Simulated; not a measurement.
# NbAl2B3: what a guessed cell relaxes into

The task: take a trial cell of NbAl2B3 to zero force and stress.

Program: an electronic-structure code. Level of theory: DFT PBE, scalar-relativistic, plane waves, PAW. These are calculated values, not measurements.

### Step 1. Starting point

The structure is hexagonal, space group P-6m2 (No. 187). Conventional cell: a = 3.522 Å, b = 3.522 Å, c = 7.847 Å, α = 90.00°, β = 90.00°, γ = 120.00°. Around Al (site symmetry 3m) lie 9 B at 2.81 to 2.84 Å and 3 Nb at 2.84 Å. Around Nb (site symmetry -6m2) lie 3 B at 2.03 Å. Around B (site symmetry -6m2) lie 3 B at 2.03 Å and 6 Al at 2.81 Å. B (site symmetry -6m2) has 3 Nb at 2.03 Å and 6 Al at 2.84 Å as nearest neighbours.

As a file:

```
Al Nb B
1.0
     3.52150    0.00000    0.00000
    -1.76075    3.04971    0.00000
     0.00000    0.00000    7.84729
Al Nb B
2 1 3
Cartesian
  1.7608 1.0166 5.9033
  1.7608 1.0166 1.9440
  0.0000 0.0000 3.9236
  0.0000 0.0000 0.0000
  0.0000 2.0331 3.9236
  0.0000 2.0331 0.0000
```

Recipe of the guess: species swapped into a database cell of Sr2AlGa3 (P-6m2, No. 187), with Al on the Sr sites, Nb on the Al sites and B on the Ga sites. The dimensions are guesses.

### Step 2. A first look at the guess

input.yaml reads:

```yaml
crystal:
  lattice:
    - [3.52150127, 0.0, 0.0]
    - [-1.76075064, 3.04970956, 0.0]
    - [0.0, 0.0, 7.84728754]
  atoms:
    - { symbol: Al, position: [0.66666667, 0.33333333, 0.7522701] }
    - { symbol: Al, position: [0.66666667, 0.33333333, 0.2477299] }
    - { symbol: Nb, position: [0.0, 0.0, 0.5] }
    - { symbol: B, position: [0.0, 0.0, 0.0] }
    - { symbol: B, position: [0.33333333, 0.66666667, 0.5] }
    - { symbol: B, position: [0.33333333, 0.66666667, 0.0] }
basis:
  ecutwfc: 420
kpoints:
  mp_grid: { grid: [6, 6, 2] }
hamiltonian:
  xc: pbe
scf:
  occupations: { method: gaussian, width: 0.1 }
  lower_state_search: "off"
output:
  forces: true
  stress: true
  eigenvalues: true
```

Run with:

```bash
$ dft run input.yaml --threads 1 --pin off --max-ram 2560MiB --backend cpu --events-out ev --progress --plain --runs-dir out
```

The log of the run, cut to the lines that bear on the results:

```text
Warning: RAYON_NUM_THREADS=1 ignored (pool sized by the plan → 1); use --threads N
[...]
Pseudopotentials: kind: paw
Pseudopotential: Al, paw, valence charge 3, recommended cutoff 420 eV (normal), Al.paw
Pseudopotential: Nb, paw, valence charge 13, recommended cutoff 420 eV (normal), Nb.paw
Pseudopotential: B, paw, valence charge 3, recommended cutoff 420 eV (normal), B.paw
Functional definition: PBE
[...]
Crystal: 6 atoms, lattice volume = 84.276 Å³
Basis set: ecut = 420 eV, 1641 PW (Γ), exchange–correlation on 48×48×108 points (8 copies of the dense FFT grid, shifted against one another)
Bands: 20, of which v1, the nominal top of the filled ones, is band 14 counted from 1 (13 counted from 0)
Symmetry: 12 space group operations
[...]
  atom   1  Al     0.00000000     0.00000000     1.45592276
  atom   2  Al     0.00000000     0.00000000    -1.45592276
  atom   3  Nb    -0.00000000    -0.00000000     0.00000000
  atom   4  B     -0.00000000    -0.00000000     0.00000000
  atom   5  B      0.00000000     0.00000000     0.00000000
  atom   6  B      0.00000000     0.00000000     0.00000000
[...]
--- Stress (GPa, compression-positive) ---
       -8.628240       0.000000       0.000000
        0.000000      -8.628240       0.000000
        0.000000       0.000000      -7.834404
  P = ⅓ Tr σ = -8.3636 GPa (-83.636 kbar)
--- Band table (eV; the first three rows and the last of 14) ---
  k-point 0: bands = ["-45.3348", "-21.5525", "-21.5525", "-21.4967", "-2.0375", "0.0423", "1.6678", "5.3473", "5.3473", "5.7776", "6.7082", "8.6757", "8.6757", "9.8067", "9.8067", "12.5259", "12.6564", "12.6564", "13.0338", "13.7401"]
[...]
```

It took 1.1 s on 1 thread of Intel Xeon 6975P-C (Granite Rapids), shared host; peak memory 0.36 GiB.

Read-out: pressure -8.4 GPa, largest force 1.46 eV/Å, gap on this mesh none (metal). A guess like this is first relaxed loosely on the coarse mesh.

### Step 3. Rough relaxation on the coarse mesh

Changes to input.yaml since step 2:

```diff
@@ -25 +25,6 @@
   eigenvalues: true
+relax:
+  adjacent_minimum: "off"
+  f_tol: 0.04
+  max_steps: 70
+  cell: { stress_tol: 0.4 }
```

Run with:

```bash
$ dft run input.yaml --threads 1 --pin off --max-ram 2560MiB --backend cpu --events-out ev --progress --plain --runs-dir out
```

The log of the run:

```text
Warning: RAYON_NUM_THREADS=1 ignored (pool sized by the plan → 1); use --threads N
Engine: dft, x86_64-unknown-linux-gnu
Pseudopotentials: kind: paw
Pseudopotential: Al, paw, valence charge 3, recommended cutoff 420 eV (normal), Al.paw
Pseudopotential: Nb, paw, valence charge 13, recommended cutoff 420 eV (normal), Nb.paw
Pseudopotential: B, paw, valence charge 3, recommended cutoff 420 eV (normal), B.paw
Functional definition: PBE
  parameter kappa = 0.804
  parameter beta = 0.06672455060314922
  exchange = pbe_x(kappa = kappa, mu = beta*pi^2/3)
  correlation = pbe_c(beta = beta)
Crystal: 6 atoms, lattice volume = 84.276 Å³
Basis set: ecut = 420 eV, 1641 PW (Γ), exchange–correlation on 48×48×108 points (8 copies of the dense FFT grid, shifted against one another)
Bands: 20, of which v1, the nominal top of the filled ones, is band 14 counted from 1 (13 counted from 0)
Symmetry: 12 space group operations
Space group: P-6m2 (ITA 187), of the structure as read, at distance tolerance 4.4e-5 Å
k-points: 14 of 72 (time reversal used)
Non-local potential: Al, projectors of the file, l = 0: 2, l = 1: 2, l = 2: 1
Non-local potential: Nb, projectors of the file, l = 0: 3, l = 1: 2, l = 2: 2, l = 3: 1
Non-local potential: B, projectors of the file, l = 0: 2, l = 1: 2, l = 2: 1
PAW form: soft (Blöchl's): semilocal exchange-correlation on the pseudo side does not see the compensation charge
PAW one-centre angular grid: Al, 110 points (default); XC on 64 Gauss nodes
PAW one-centre angular grid: Nb, 590 points (default); XC on 64 Gauss nodes
PAW one-centre angular grid: B, 110 points (default); XC on 64 Gauss nodes
Initial density: superposition of atomic densities (neutral atoms: chi_scale 0, normalization atom), corrected by the library's trained network
Initial wavefunctions: pseudopotential atomic-orbital guess
Functional: x = pbe(κ = 0.804, μ = 0.2195149727645171), c = pbe(β = 0.06672455060314922)
SCF iter   1: F=—  HF=-6090.668231 eV  |F-HF|=—  |Δ(HF+E_count)|=         —  Δρ=7.85e-3  dr2=8.71e-2  ethr=1.77e-3  ⟨swp⟩=5.9  Hψ=1464  notcnv=0
preconditioner: auto → Kerker (q_TF=auto, 2.271 Å⁻¹)  [metal: Δε(μ)=0.066 eV  Ē_g=6.502 eV  σ=0.100 eV  W_gap=0.36  n_scr=22 (ndim 8)  ℏωp=18.1 eV  f_vac=0.000  D(μ)=2.98/eV (n_scr^D=24)]
SCF iter   2: F=—  HF=-6090.654657 eV  |F-HF|=—  |Δ(HF+E_count)|=   1.36e-2  Δρ=4.46e-3  dr2=2.82e-2  ethr=3.11e-4  ⟨swp⟩=1.0  Hψ=392  notcnv=0
SCF iter   3: F=—  HF=-6090.647290 eV  |F-HF|=—  |Δ(HF+E_count)|=   7.37e-3  Δρ=7.04e-4  dr2=1.05e-3  ethr=1.01e-4  ⟨swp⟩=2.5  Hψ=379  notcnv=0
SCF iter   4: F=—  HF=-6090.647022 eV  |F-HF|=—  |Δ(HF+E_count)|=   2.68e-4  Δρ=1.44e-4  dr2=3.31e-5  ethr=3.75e-6  ⟨swp⟩=2.3  Hψ=375  notcnv=0
SCF iter   5: F=—  HF=-6090.647009 eV  |F-HF|=—  |Δ(HF+E_count)|=   1.23e-5  Δρ=3.03e-5  dr2=1.04e-6  ethr=1.18e-7  ⟨swp⟩=2.3  Hψ=438  notcnv=0
SCF iter   6: F=-6090.647009 eV  HF=-6090.647009 eV  |F-HF|=1.02e-8  |Δ(HF+E_count)|=   3.42e-8  Δρ=5.46e-6  dr2=3.44e-8  ethr=3.57e-10  ⟨swp⟩=8.6  Hψ=1235  notcnv=0
SCF 1 converged in 6 iterations: F = -6090.647009 eV  dr2 = 3.44e-8
relax step   1: F+E_penalty+E_count = -6090.64700927 eV  Δ(F+E_penalty+E_count) = +0.000e0 eV  max|allowed force component| = 1.456e0 eV/Å  Δτ_max = 0.0000 Å  P = -8.364 GPa  Ω = 84.276 Å³  (6 SCF iters, dr2 threshold 1.00e-7 eV, accepted)
Crystal: 6 atoms, lattice volume = 78.733 Å³
Basis set: ecut = 420 eV, 1531 PW (Γ), exchange–correlation on 48×48×108 points (8 copies of the dense FFT grid, shifted against one another)
Initial density: handed on by an earlier stage of this run
Initial wavefunctions: those handed on with the density
iter 1 solved again at ethr=6.52e-4 eV; its pass at ethr=3.10e-3 eV (dr2=1.82e-1 eV) is discarded
SCF iter   1: F=—  HF=-6091.282374 eV  |F-HF|=—  |Δ(HF+E_count)|=         —  Δρ=1.18e-2  dr2=1.83e-1  ethr=6.52e-4  ⟨swp⟩=1.0  Hψ=1816  notcnv=0
preconditioner: auto → Resta (q_TF=auto, 2.296 Å⁻¹)  ε∞=8.4  [insulator: Δε(μ)=0.237 eV  Ē_g=6.864 eV  σ=0.100 eV  W_gap=0.90  n_scr=22 (ndim 8)  ℏωp=18.7 eV  f_vac=0.000  D(μ)=0.36/eV (n_scr^D=2)  ε∞_Penn≈8.4]
SCF iter   2: F=—  HF=-6091.243502 eV  |F-HF|=—  |Δ(HF+E_count)|=   3.89e-2  Δρ=5.09e-3  dr2=3.05e-2  ethr=6.52e-4  ⟨swp⟩=2.0  Hψ=432  notcnv=0
preconditioner: auto → Kerker (q_TF=auto, 2.296 Å⁻¹)  [metal: Δε(μ)=0.088 eV  Ē_g=6.837 eV  σ=0.100 eV  W_gap=0.46  n_scr=22 (ndim 8)  ℏωp=18.7 eV  f_vac=0.000  D(μ)=1.03/eV (n_scr^D=2)]
SCF iter   3: F=—  HF=-6091.237438 eV  |F-HF|=—  |Δ(HF+E_count)|=   6.06e-3  Δρ=1.92e-3  dr2=4.74e-3  ethr=1.09e-4  ⟨swp⟩=1.1  Hψ=315  notcnv=0
SCF iter   4: F=—  HF=-6091.236229 eV  |F-HF|=—  |Δ(HF+E_count)|=   1.21e-3  Δρ=3.36e-4  dr2=3.58e-4  ethr=1.69e-5  ⟨swp⟩=2.1  Hψ=436  notcnv=0
SCF iter   5: F=—  HF=-6091.236193 eV  |F-HF|=—  |Δ(HF+E_count)|=   3.62e-5  Δρ=1.25e-4  dr2=2.39e-5  ethr=1.28e-6  ⟨swp⟩=1.6  Hψ=329  notcnv=0  defer=1
SCF iter   6: F=—  HF=-6091.236189 eV  |F-HF|=—  |Δ(HF+E_count)|=   3.43e-6  Δρ=2.94e-5  dr2=1.25e-6  ethr=8.52e-8  ⟨swp⟩=2.1  Hψ=380  notcnv=0  defer=1
SCF iter   7: F=-6091.236189 eV  HF=-6091.236189 eV  |F-HF|=1.68e-8  |Δ(HF+E_count)|=   8.00e-8  Δρ=5.90e-6  dr2=3.13e-8  ethr=2.14e-9  ⟨swp⟩=7.7  Hψ=1233  notcnv=0
SCF 2 converged in 7 iterations: F = -6091.236189 eV  dr2 = 3.13e-8
relax step   2: F+E_penalty+E_count = -6091.23618926 eV  Δ(F+E_penalty+E_count) = -5.892e-1 eV  max|allowed force component| = 1.590e-1 eV/Å  Δτ_max = 0.1950 Å  P = -4.552 GPa  Ω = 78.733 Å³  energy of the carried Pulay correction = +3.228e-3 eV  (7 SCF iters, dr2 threshold 6.00e-7 eV, accepted)
Crystal: 6 atoms, lattice volume = 72.894 Å³
Basis set: ecut = 420 eV, 1429 PW (Γ), exchange–correlation on 48×48×108 points (8 copies of the dense FFT grid, shifted against one another)
iter 1 solved again at ethr=1.23e-3 eV; its pass at ethr=3.10e-3 eV (dr2=3.45e-1 eV) is discarded
SCF iter   1: F=—  HF=-6091.227514 eV  |F-HF|=—  |Δ(HF+E_count)|=         —  Δρ=1.47e-2  dr2=3.54e-1  ethr=1.23e-3  ⟨swp⟩=1.0  Hψ=1744  notcnv=0
preconditioner: auto → none  [insulator: Δε(μ)=0.179 eV  Ē_g=7.367 eV  σ=0.100 eV  W_gap=0.78  n_scr=10 (ndim 8)  ℏωp=19.5 eV  f_vac=0.000  D(μ)=0.50/eV (n_scr^D=2)  ε∞_Penn≈8.0]
SCF iter   2: F=—  HF=-6091.145851 eV  |F-HF|=—  |Δ(HF+E_count)|=   8.17e-2  Δρ=3.05e-3  dr2=1.12e-2  ethr=1.23e-3  ⟨swp⟩=2.1  Hψ=457  notcnv=0
SCF iter   3: F=—  HF=-6091.143960 eV  |F-HF|=—  |Δ(HF+E_count)|=   1.89e-3  Δρ=8.94e-4  dr2=2.73e-4  ethr=3.99e-5  ⟨swp⟩=1.5  Hψ=439  notcnv=0
SCF iter   4: F=—  HF=-6091.143975 eV  |F-HF|=—  |Δ(HF+E_count)|=   1.48e-5  Δρ=2.02e-4  dr2=3.41e-5  ethr=9.76e-7  ⟨swp⟩=2.5  Hψ=455  notcnv=0
iter 5 did not close the SCF: its close was put off for the readings that it lacked (scf_convergence_deferred on its scf_iter line)
SCF iter   5: F=-6091.143975 eV  HF=-6091.143975 eV  |F-HF|=1.20e-7  |Δ(HF+E_count)|=   2.91e-7  Δρ=3.52e-5  dr2=3.87e-7  ethr=1.22e-7  ⟨swp⟩=1.3  Hψ=274  notcnv=0
SCF iter   6: F=-6091.143975 eV  HF=-6091.143975 eV  |F-HF|=7.87e-9  |Δ(HF+E_count)|=   1.69e-7  Δρ=4.00e-6  dr2=1.38e-8  ethr=1.38e-9  ⟨swp⟩=5.4  Hψ=1210  notcnv=0
SCF 3 converged in 6 iterations: F = -6091.143975 eV  dr2 = 1.38e-8
relax step   3: F+E_penalty+E_count = -6091.14397539 eV  Δ(F+E_penalty+E_count) = +9.221e-2 eV  max|allowed force component| = 8.186e-2 eV/Å  Δτ_max = 0.0352 Å  P = +8.323 GPa  Ω = 72.894 Å³  energy of the carried Pulay correction = +6.875e-3 eV  (6 SCF iters, dr2 threshold 6.00e-7 eV, rejected (line search))
Crystal: 6 atoms, lattice volume = 76.409 Å³
Basis set: ecut = 420 eV, 1477 PW (Γ), exchange–correlation on 48×48×108 points (8 copies of the dense FFT grid, shifted against one another)
iter 1 solved again at ethr=4.78e-4 eV; its pass at ethr=3.10e-3 eV (dr2=1.34e-1 eV) is discarded
SCF iter   1: F=—  HF=-6091.323105 eV  |F-HF|=—  |Δ(HF+E_count)|=         —  Δρ=9.52e-3  dr2=1.36e-1  ethr=4.78e-4  ⟨swp⟩=1.0  Hψ=1788  notcnv=0
preconditioner: auto → Kerker (q_TF=auto, 2.308 Å⁻¹)  [metal: Δε(μ)=0.098 eV  Ē_g=6.984 eV  σ=0.100 eV  W_gap=0.49  n_scr=22 (ndim 8)  ℏωp=19.0 eV  f_vac=0.000  D(μ)=1.38/eV (n_scr^D=4)]
SCF iter   2: F=—  HF=-6091.294264 eV  |F-HF|=—  |Δ(HF+E_count)|=   2.88e-2  Δρ=3.57e-3  dr2=1.99e-2  ethr=4.78e-4  ⟨swp⟩=2.1  Hψ=390  notcnv=0
SCF iter   3: F=—  HF=-6091.288843 eV  |F-HF|=—  |Δ(HF+E_count)|=   5.42e-3  Δρ=9.63e-4  dr2=1.34e-3  ethr=7.10e-5  ⟨swp⟩=2.4  Hψ=392  notcnv=0
SCF iter   4: F=—  HF=-6091.288442 eV  |F-HF|=—  |Δ(HF+E_count)|=   4.01e-4  Δρ=2.98e-4  dr2=1.23e-4  ethr=4.77e-6  ⟨swp⟩=2.2  Hψ=393  notcnv=0
SCF iter   5: F=—  HF=-6091.288411 eV  |F-HF|=—  |Δ(HF+E_count)|=   3.13e-5  Δρ=9.41e-5  dr2=1.17e-5  ethr=4.38e-7  ⟨swp⟩=2.2  Hψ=396  notcnv=0
SCF iter   6: F=—  HF=-6091.288425 eV  |F-HF|=—  |Δ(HF+E_count)|=   1.42e-5  Δρ=2.00e-5  dr2=6.18e-7  ethr=4.18e-8  ⟨swp⟩=2.2  Hψ=380  notcnv=0
SCF iter   7: F=—  HF=-6091.288427 eV  |F-HF|=—  |Δ(HF+E_count)|=   2.06e-6  Δρ=4.29e-6  dr2=2.61e-8  ethr=2.21e-9  ⟨swp⟩=2.4  Hψ=401  notcnv=0
SCF iter   8: F=-6091.288427 eV  HF=-6091.288427 eV  |F-HF|=1.75e-9  |Δ(HF+E_count)|=   2.95e-9  Δρ=8.21e-7  dr2=2.17e-9  ethr=1.37e-11  ⟨swp⟩=4.4  Hψ=921  notcnv=0
SCF 4 converged in 8 iterations: F = -6091.288427 eV  dr2 = 2.17e-9
relax step   4: F+E_penalty+E_count = -6091.28842744 eV  Δ(F+E_penalty+E_count) = -5.224e-2 eV  max|allowed force component| = 9.010e-2 eV/Å  Δτ_max = 0.0295 Å  P = -0.395 GPa  Ω = 76.409 Å³  energy of the carried Pulay correction = +4.648e-3 eV  (8 SCF iters, accepted)
Crystal: 6 atoms, lattice volume = 76.220 Å³
iter 1 solved again at ethr=1.81e-6 eV; its pass at ethr=3.10e-3 eV (dr2=5.07e-4 eV) is discarded
SCF iter   1: F=—  HF=-6091.289601 eV  |F-HF|=—  |Δ(HF+E_count)|=         —  Δρ=5.87e-4  dr2=5.21e-4  ethr=1.81e-6  ⟨swp⟩=2.5  Hψ=1564  notcnv=0
preconditioner: auto → Kerker (q_TF=auto, 2.309 Å⁻¹)  [metal: Δε(μ)=0.021 eV  Ē_g=7.027 eV  σ=0.100 eV  W_gap=0.12  n_scr=22 (ndim 8)  ℏωp=19.0 eV  f_vac=0.000  D(μ)=1.62/eV (n_scr^D=4)]
SCF iter   2: F=—  HF=-6091.289538 eV  |F-HF|=—  |Δ(HF+E_count)|=   6.24e-5  Δρ=2.96e-4  dr2=1.03e-4  ethr=1.81e-6  ⟨swp⟩=1.1  Hψ=289  notcnv=0
SCF iter   3: F=—  HF=-6091.289508 eV  |F-HF|=—  |Δ(HF+E_count)|=   3.00e-5  Δρ=9.11e-5  dr2=1.07e-5  ethr=3.67e-7  ⟨swp⟩=2.1  Hψ=385  notcnv=0
SCF iter   4: F=—  HF=-6091.289505 eV  |F-HF|=—  |Δ(HF+E_count)|=   3.63e-6  Δρ=2.15e-5  dr2=1.01e-6  ethr=3.81e-8  ⟨swp⟩=2.0  Hψ=397  notcnv=0
SCF iter   5: F=-6091.289504 eV  HF=-6091.289504 eV  |F-HF|=9.48e-8  |Δ(HF+E_count)|=   1.69e-7  Δρ=7.69e-6  dr2=1.20e-7  ethr=2.14e-9  ⟨swp⟩=4.9  Hψ=1070  notcnv=0
SCF 5 converged in 5 iterations: F = -6091.289504 eV  dr2 = 1.20e-7
relax step   5: F+E_penalty+E_count = -6091.28950433 eV  Δ(F+E_penalty+E_count) = -1.077e-3 eV  max|allowed force component| = 2.221e-2 eV/Å  Δτ_max = 0.0097 Å  P = +0.018 GPa  Ω = 76.220 Å³  energy of the carried Pulay correction = +4.765e-3 eV  (5 SCF iters, dr2 threshold 6.00e-7 eV, accepted)
Initial wavefunctions: pseudopotential atomic-orbital guess (no wavefunctions were taken with the density)
iter 1 solved again at ethr=4.77e-8 eV; its pass at ethr=3.10e-3 eV (dr2=1.33e-5 eV) is discarded
SCF iter   1: F=—  HF=-6091.285739 eV  |F-HF|=—  |Δ(HF+E_count)|=         —  Δρ=1.51e-4  dr2=2.14e-6  ethr=4.77e-8  ⟨swp⟩=3.1  Hψ=2134  notcnv=0
preconditioner: auto → Kerker (q_TF=auto, 2.309 Å⁻¹)  [metal: Δε(μ)=0.017 eV  Ē_g=7.026 eV  σ=0.100 eV  W_gap=0.10  n_scr=22 (ndim 8)  ℏωp=19.0 eV  f_vac=0.000  D(μ)=1.64/eV (n_scr^D=4)]
SCF iter   2: F=—  HF=-6091.285775 eV  |F-HF|=—  |Δ(HF+E_count)|=   3.53e-5  Δρ=8.06e-5  dr2=5.80e-7  ethr=7.65e-9  ⟨swp⟩=2.4  Hψ=473  notcnv=0
SCF iter   3: F=—  HF=-6091.285778 eV  |F-HF|=—  |Δ(HF+E_count)|=   3.17e-6  Δρ=7.86e-6  dr2=2.69e-8  ethr=2.07e-9  ⟨swp⟩=2.0  Hψ=416  notcnv=0
SCF iter   4: F=—  HF=-6091.285778 eV  |F-HF|=—  |Δ(HF+E_count)|=   2.29e-8  Δρ=1.45e-6  dr2=6.45e-9  ethr=1.37e-11  ⟨swp⟩=5.0  Hψ=1047  notcnv=0
SCF iter   5: F=-6091.285778 eV  HF=-6091.285778 eV  |F-HF|=2.45e-10  |Δ(HF+E_count)|=   1.17e-9  Δρ=3.88e-7  dr2=3.34e-10  ethr=1.37e-11  ⟨swp⟩=4.0  Hψ=796  notcnv=0
SCF 6 converged in 5 iterations: F = -6091.285778 eV  dr2 = 3.34e-10
relax step   6: F+E_penalty+E_count = -6091.28577772 eV  Δ(F+E_penalty+E_count) = +3.727e-3 eV  max|allowed force component| = 2.127e-2 eV/Å  Δτ_max = 0.0000 Å  P = -0.029 GPa  Ω = 76.220 Å³  stress off target by 1.10e-1 GPa  SCF on the basis re-selected at this cell (its energy is not comparable with the rows above)  (5 SCF iters)
basis re-selected at this cell: Δ(F+E_penalty+E_count) = +3.727e-3 eV, ΔP = -0.047 GPa vs the last step (what re-selecting the basis moved, of the pressure what is left beyond the Pulay correction that the steps carried, after the strain that the cell walked since its last selection, with what the two solves' SCF thresholds leave and, on support functions, any second-order correction that the steps lacked; it is no measure of the basis error at this ecutwfc). This SCF's stress stands 1.10e-1 GPa from its target on what of the cell is left free (relax.cell.stress_tol is 4.00e-1 GPa) and its largest allowed force component is 2.13e-2 eV/Å (relax.f_tol is 4.00e-2 eV/Å): within both
SCF converged after 5 iterations
Free energy (F): -6091.285778 eV
Harris-Foulkes:  -6091.285778 eV  (|F-HF|=2.45e-10)
Internal energy: -6091.277577 eV  (E = F + TS)
E sigma→0 (E₀):  -6091.281677 eV
Entropy (-TS):   -0.008201 eV (-1.367 meV/atom)
Fermi energy:    10.521967 eV
--- Per-component energies (eV) ---
  E_band       = -90.774964
  E_kinetic    = 582.973501
  E_local      = -1537.576087  (includes V_loc(G=0)·N_el)
  E_nonlocal   = 176.725504
  E_hartree    = 596.795382
  E_xc         = -349.614946
  E_vxc        = -383.119917  (∫ρ·V_xc dr)
  E_paw        = -4243.888773  (= ΣΔE_a)
  E_vpaw       = -123.368806  (= ΣTr[D̂ρ^β])
  E_aug_tail   = -0.000006  (compensation charges beyond the density's cutoff)
  E_ewald      = -1316.692152
  E_smearing   = -0.008201  (= −TS)
  E_closure    = -0.000000  (closes the sum)
  Σ components = -6091.285778   (vs F -6091.285778, Δ=0.00e0)
--- Forces (eV/Å), atoms counted from 1 ---
  atom   1  Al     0.00000000    -0.00000000     0.02127469
  atom   2  Al     0.00000000    -0.00000000    -0.02127469
  atom   3  Nb    -0.00000000     0.00000000     0.00000000
  atom   4  B     -0.00000000     0.00000000    -0.00000000
  atom   5  B     -0.00000000     0.00000000     0.00000000
  atom   6  B      0.00000000    -0.00000000    -0.00000000
  max |Σ_I F_I| component: 2.78e-17 eV/Å
--- Stress (GPa, compression-positive) ---
        0.011631       0.000000       0.000000
        0.000000       0.011631       0.000000
        0.000000       0.000000      -0.110228
  P = ⅓ Tr σ = -0.0290 GPa (-0.290 kbar)
--- Band table (eV; the first three rows and the last of 14) ---
  k-point 0: bands = ["-43.6929", "-19.9034", "-19.8978", "-19.8978", "-2.3081", "1.6143", "2.2935", "6.8317", "6.8317", "7.1566", "7.9745", "9.0028", "9.0028", "11.6986", "11.6986", "12.8403", "12.8403", "14.2224", "15.0085", "15.4853"]
  k-point 1: bands = ["-43.6929", "-19.9034", "-19.8978", "-19.8978", "-2.2538", "0.8746", "3.7017", "5.4276", "6.8335", "6.8335", "8.9852", "8.9852", "9.3928", "11.7102", "11.7102", "12.8967", "12.8967", "13.4357", "14.3835", "15.8303"]
  k-point 2: bands = ["-43.6857", "-19.9896", "-19.9245", "-19.8896", "-1.9011", "2.1681", "2.6901", "6.4406", "7.0509", "7.4203", "7.6151", "7.7481", "8.1245", "11.3477", "11.5639", "12.0879", "13.9932", "14.4429", "14.7977", "15.0407"]
  k-point 13: bands = ["-43.6604", "-20.1617", "-20.1587", "-19.8408", "2.1509", "2.2305", "2.9903", "4.6088", "6.5653", "6.7497", "6.8248", "7.6658", "8.1793", "9.0728", "10.5496", "11.7321", "11.7523", "12.1650", "14.4314", "14.6003"]
--- Relaxed structure (5 steps of the walk, 4 accepted, 1 SCFs on fresh bases) ---
  F+E_penalty+E_count = -6091.28577772 eV   max|allowed force component| = 2.127e-2 eV/Å   (the final SCF, on the basis selected at the relaxed cell)
  cell:  # Å, volume = 76.2203 Å³
    - [3.41001571874834, 2.7953610750304234e-9, 0.0]
    - [-1.7050078617950237, 2.9531602383426336, 0.0]
    - [0.0, 0.0, 7.568803339165796]
  atoms:
    - { symbol: Al, position: [0.6666666666666666, 0.3333333333333333, 0.779641175522355] }
    - { symbol: Al, position: [0.6666666666666666, 0.3333333333333333, 0.22035882447764507] }
    - { symbol: Nb, position: [5.980335658524372e-34, 1.4209040335339504e-33, 0.5000000000000001] }
    - { symbol: B, position: [-1.0587559212456377e-33, -2.220818496404027e-33, 5.158072888218074e-19] }
    - { symbol: B, position: [0.3333333333333333, 0.6666666666666665, 0.5000000000000001] }
    - { symbol: B, position: [0.3333333333333333, 0.6666666666666665, 5.158072888218074e-19] }
```

It took 8.5 s on 1 thread of Intel Xeon 6975P-C (Granite Rapids), shared host; peak memory 0.42 GiB.

Relaxation path:

| step | energy from step 1 (eV/cell) | largest force component (eV/Å) | pressure (GPa) | volume (Å³) |
| --- | --- | --- | --- | --- |
| 1 | 0.0000 | 1.4559 | -8.36 | 84.28 |
| 2 | -0.5892 | 0.1590 | -4.55 | 78.73 |
| 3 | -0.4970 | 0.0819 | 8.32 | 72.89 |
| 4 | -0.6414 | 0.0901 | -0.39 | 76.41 |
| 5 | -0.6425 | 0.0222 | 0.02 | 76.22 |
| 6 | -0.6388 | 0.0213 | -0.03 | 76.22 |

Step 1 is the start. Step 6 repeats the geometry before it on a plane-wave basis chosen anew for that cell, so its energy need not be comparable with the rows above. Step 3 was tried and not accepted.

|  | before | after | change |
| --- | --- | --- | --- |
| a (Å) | 3.522 | 3.410 | -3.2 % |
| b (Å) | 3.522 | 3.410 | -3.2 % |
| c (Å) | 7.847 | 7.569 | -3.5 % |
| volume (Å³/atom) | 14.05 | 12.70 | -9.6 % |
| shortest distance (Å) | 2.033 | 1.969 | -3.2 % |
| space group (0.01 Å) | P-6m2 | P-6m2 | same |

The run keeps the 12 symmetry operations of the start, so it could not have lowered the symmetry.

(Continued in part 2 of 2.)
